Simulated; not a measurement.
# C2H7AlBF: inputs that go wrong

3 inputs were typed for C2H7AlBF. Each is run as it stands; the log then has to tell whether the result can be used.

Program: an electronic-structure code, Gaussian basis. Level of theory: the settings change from run to run. These are calculated values, not measurements.

### Step 1. The molecule

The geometry comes from an earlier relaxation with PBE0-D4 in a triple-zeta def2 set; it is a stationary point, not always the lowest conformer.

SMILES `C[BH][Al]([CH3])[F]`, 12 atoms, charge 0, spin multiplicity 1.

Atoms are counted from 1 here; the program's logs count them from 0.

Bond lengths: C1–B2 1.556 Å, C1–H6 1.093 Å, C1–H7 1.091 Å, C1–H8 1.106 Å, B2–Al3 2.134 Å, B2–H9 1.206 Å, Al3–C4 1.949 Å, Al3–F5 1.664 Å, C4–H10 1.095 Å, C4–H11 1.095 Å, C4–H12 1.093 Å. Angles: B2–C1–H6 114.5°, B2–C1–H7 117.4°, B2–C1–H8 102.4°, H6–C1–H7 109.9°, H6–C1–H8 105.0°, H7–C1–H8 106.3°, C1–B2–Al3 126.1°, C1–B2–H9 115.5°, Al3–B2–H9 118.3°, B2–Al3–C4 128.5°, B2–Al3–F5 116.0°, C4–Al3–F5 115.5°, Al3–C4–H10 110.9°, Al3–C4–H11 110.6°, Al3–C4–H12 113.0°, H10–C4–H11 106.5°, H10–C4–H12 107.9°, H11–C4–H12 107.7°.

As a file:

```xyz
12

C    -1.59285   -0.34779    1.63177
B    -0.67473    0.69599    0.93177
Al    1.11626    0.27250   -0.14880
C     1.31614   -0.18767   -2.03242
F     2.53168    0.35498    0.72257
H    -2.14262    0.03918    2.49401
H    -1.15621   -1.31765    1.87383
H    -2.36505   -0.53805    0.86272
H    -1.07523    1.83313    0.94981
H     2.01188    0.49613   -2.52959
H     1.73688   -1.19324   -2.14104
H     0.37075   -0.16260   -2.58072
```

### Step 2. Input 1

Contents of in.yaml:

```yaml
crystal:
  periodic: [false, false, false]
  atoms:
    - {symbol: C, position_ang: [-1.592854, -0.347787, 1.631770]}
    - {symbol: B, position_ang: [-0.674728, 0.695994, 0.931767]}
    - {symbol: Al, position_ang: [1.116261, 0.272502, -0.148799]}
    - {symbol: C, position_ang: [1.316145, -0.187674, -2.032424]}
    - {symbol: F, position_ang: [2.531684, 0.354981, 0.722571]}
    - {symbol: H, position_ang: [-2.142620, 0.039176, 2.494010]}
    - {symbol: H, position_ang: [-1.156208, -1.317653, 1.873828]}
    - {symbol: H, position_ang: [-2.365050, -0.538055, 0.862724]}
    - {symbol: H, position_ang: [-1.075228, 1.833129, 0.949810]}
    - {symbol: H, position_ang: [2.011876, 0.496130, -2.529593]}
    - {symbol: H, position_ang: [1.736876, -1.193243, -2.141039]}
    - {symbol: H, position_ang: [0.370746, -0.162599, -2.580724]}
basis:
  gaussian: {orbitals: "6-311G**"}
hamiltonian: {xc: {name: B3LYP}}
output: {forces: true}
```

On the command line:

```console
> dft run in.yaml --threads 4 --pin off --events-out ev --progress --plain --max-ram 10444MiB
```

The log of the run:

```text
Error: <dir> can't be read: No such file or directory (os error 2)
```

It took 0.05 s on 4 threads of AMD EPYC 7R43, shared host.

What is wrong: The run ended at the input check. It says: «<dir> can't be read: No such file or directory (os error 2)» The program finds no basis under the name given. Fix: name a listed orbital basis.

### Step 3. Input 2

Contents of in.yaml:

```yaml
crystal:
  periodic: [false, false, false]
  atoms:
    - {symbol: C, position_ang: [-1.592854, -0.347787, 1.631770]}
    - {symbol: B, position_ang: [-0.674728, 0.695994, 0.931767]}
    - {symbol: Al, position_ang: [1.116261, 0.272502, -0.148799]}
    - {symbol: C, position_ang: [1.316145, -0.187674, -2.032424]}
    - {symbol: F, position_ang: [2.531684, 0.354981, 0.722571]}
    - {symbol: H, position_ang: [-2.142620, 0.039176, 2.494010]}
    - {symbol: H, position_ang: [-1.156208, -1.317653, 1.873828]}
    - {symbol: H, position_ang: [-2.365050, -0.538055, 0.862724]}
    - {symbol: H, position_ang: [-1.075228, 1.833129, 0.949810]}
    - {symbol: H, position_ang: [2.011876, 0.496130, -2.529593]}
    - {symbol: H, position_ang: [1.736876, -1.193243, -2.141039]}
    - {symbol: H, position_ang: [0.370746, -0.162599, -2.580724]}
basis:
  gaussian: {orbitals: aug-cc-pVTZ}
magnetization: {spin_polarized: true, initial_magnetization: 4}
hamiltonian: {xc: {name: SPW92}}
output: {forces: true}
```

Same command.

The log of the run (excerpt; [...] marks lines left out):

```text
Functional definition: SPW92
  name "SPW92"
  cite "Dirac, Proc. Camb. Phil. Soc. 26, 376 (1930) doi:10.1017/S0305004100016108"
  cite "Slater, Phys. Rev. 81, 385 (1951) doi:10.1103/PhysRev.81.385"
  cite "Perdew & Wang, Phys. Rev. B 45, 13244 (1992) doi:10.1103/PhysRevB.45.13244"
[...]
1635 factors; their error is unknown
[...]
mean field -12098.84154849 eV, -444.6242260177 hartree, gradient 1.3e-5 eV, S^2 6.003207; 6 other end points of the search recorded, 0 dependent functions left out
[...]
reference -12098.84165090 eV, -444.6242297811 hartree; 25, 21 occupied and 370, 374 virtual orbitals, 1635 factors
Total energy: -12098.84165090 eV, -444.6242297811 hartree
Atom 0 at    -1.592854    -0.347787     1.631770 Å, force    -1.583540     0.238651    -0.659332 eV/Å
Atom 1 at    -0.674728     0.695994     0.931767 Å, force     1.002329    -1.299423    -0.071803 eV/Å
Atom 2 at     1.116261     0.272502    -0.148799 Å, force    -0.643960     0.086522     0.882591 eV/Å
Atom 3 at     1.316145    -0.187674    -2.032424 Å, force     0.549093    -0.450644    -2.048900 eV/Å
Atom 4 at     2.531684     0.354981     0.722571 Å, force     0.584175     0.050869     0.068492 eV/Å
Atom 5 at    -2.142620     0.039176     2.494010 Å, force    -0.038802     0.116727     0.528831 eV/Å
Atom 6 at    -1.156208    -1.317653     1.873828 Å, force     0.947814    -0.212496     0.226229 eV/Å
Atom 7 at    -2.365050    -0.538055     0.862724 Å, force    -0.203429    -0.067605    -0.030289 eV/Å
Atom 8 at    -1.075228     1.833129     0.949810 Å, force    -0.342193     1.176601     0.004473 eV/Å
Atom 9 at     2.011876     0.496130    -2.529593 Å, force     0.190516     0.458537     0.219073 eV/Å
Atom 10 at     1.736876    -1.193243    -2.141039 Å, force     0.065333    -0.288595     0.490233 eV/Å
Atom 11 at     0.370746    -0.162599    -2.580724 Å, force    -0.527337     0.190856     0.390401 eV/Å
Dipole moment:    -0.504231    -0.095904    -0.374745 e Å
```

Run time: 21 s. Hardware: 4 threads of AMD EPYC 7R43, shared host; peak memory 1.2 GiB.

What is wrong: It ended without an error, which proves nothing about the input. The spin is set far too high for this molecule. It asks for 4 unpaired electrons; the ground state has 0. Its energy belongs to an excited spin state, not the ground state. Cure: set initial_magnetization back to that of the ground state.

### Step 4. Input 3

Contents of in.yaml:

```yaml
crystal:
  periodic: [false, false, false]
  atoms:
    - {symbol: C, position_ang: [-1.592854, -0.347787, 1.631770]}
    - {symbol: B, position_ang: [-0.674728, 0.695994, 0.931767]}
    - {symbol: Al, position_ang: [1.116261, 0.272502, -0.148799]}
    - {symbol: C, position_ang: [1.316145, -0.187674, -2.032424]}
    - {symbol: F, position_ang: [2.531684, 0.354981, 0.722571]}
    - {symbol: H, position_ang: [-2.142620, 0.039176, 2.494010]}
    - {symbol: H, position_ang: [-1.156208, -1.317653, 1.873828]}
    - {symbol: H, position_ang: [-2.365050, -0.538055, 0.862724]}
    - {symbol: H, position_ang: [-1.075228, 1.833129, 0.949810]}
    - {symbol: H, position_ang: [2.011876, 0.496130, -2.529593]}
    - {symbol: H, position_ang: [1.736876, -1.193243, -2.141039]}
    - {symbol: H, position_ang: [0.370746, -0.162599, -2.580724]}
basis:
  gaussian: {orbitals: STO-3G}
magnetization: {spin_polarized: true, initial_magnetization: 0}
hamiltonian: {xc: {name: HF}}
correlation: {method: mp2, frozen_orbitals: {C: 0}}
output: {forces: true}
```

Same command.

The log of the run:

```text
Functional definition: HF
  name "HF"
  cite "Fock, Z. Phys. 61, 126 (1930) doi:10.1007/BF01340294"
  parent pbe
  exchange = exact_x
  correlation = 0
Error: "frozen_orbitals" has no count for B
```

Wall time 0.1 s (4 threads of AMD EPYC 7R43, shared host).

**Diagnosis.** Refused before any calculation. Frozen orbitals are typed for one element alone, and the program wants a count for each. Cure: leave frozen_orbitals out, or give every element a count that its core really has.

### Step 5. How the tries ended

```csv
input,level,ended,cause,time
1,B3LYP/6-311G**,refused,the program finds no basis under the name given,0.05 s
2,SPW92/aug-cc-pVTZ,converged,the spin is set far too high for this molecule,21 s
3,MP2/STO-3G,refused,"frozen orbitals are typed for one element alone, and the program wants a count for each",0.1 s
```

In words: 2 refused, 1 converged. A refusal costs next to no computing time. The dangerous case is the input that converges on a wrong geometry, charge, spin, basis or grid: often only a look at the input shows it.
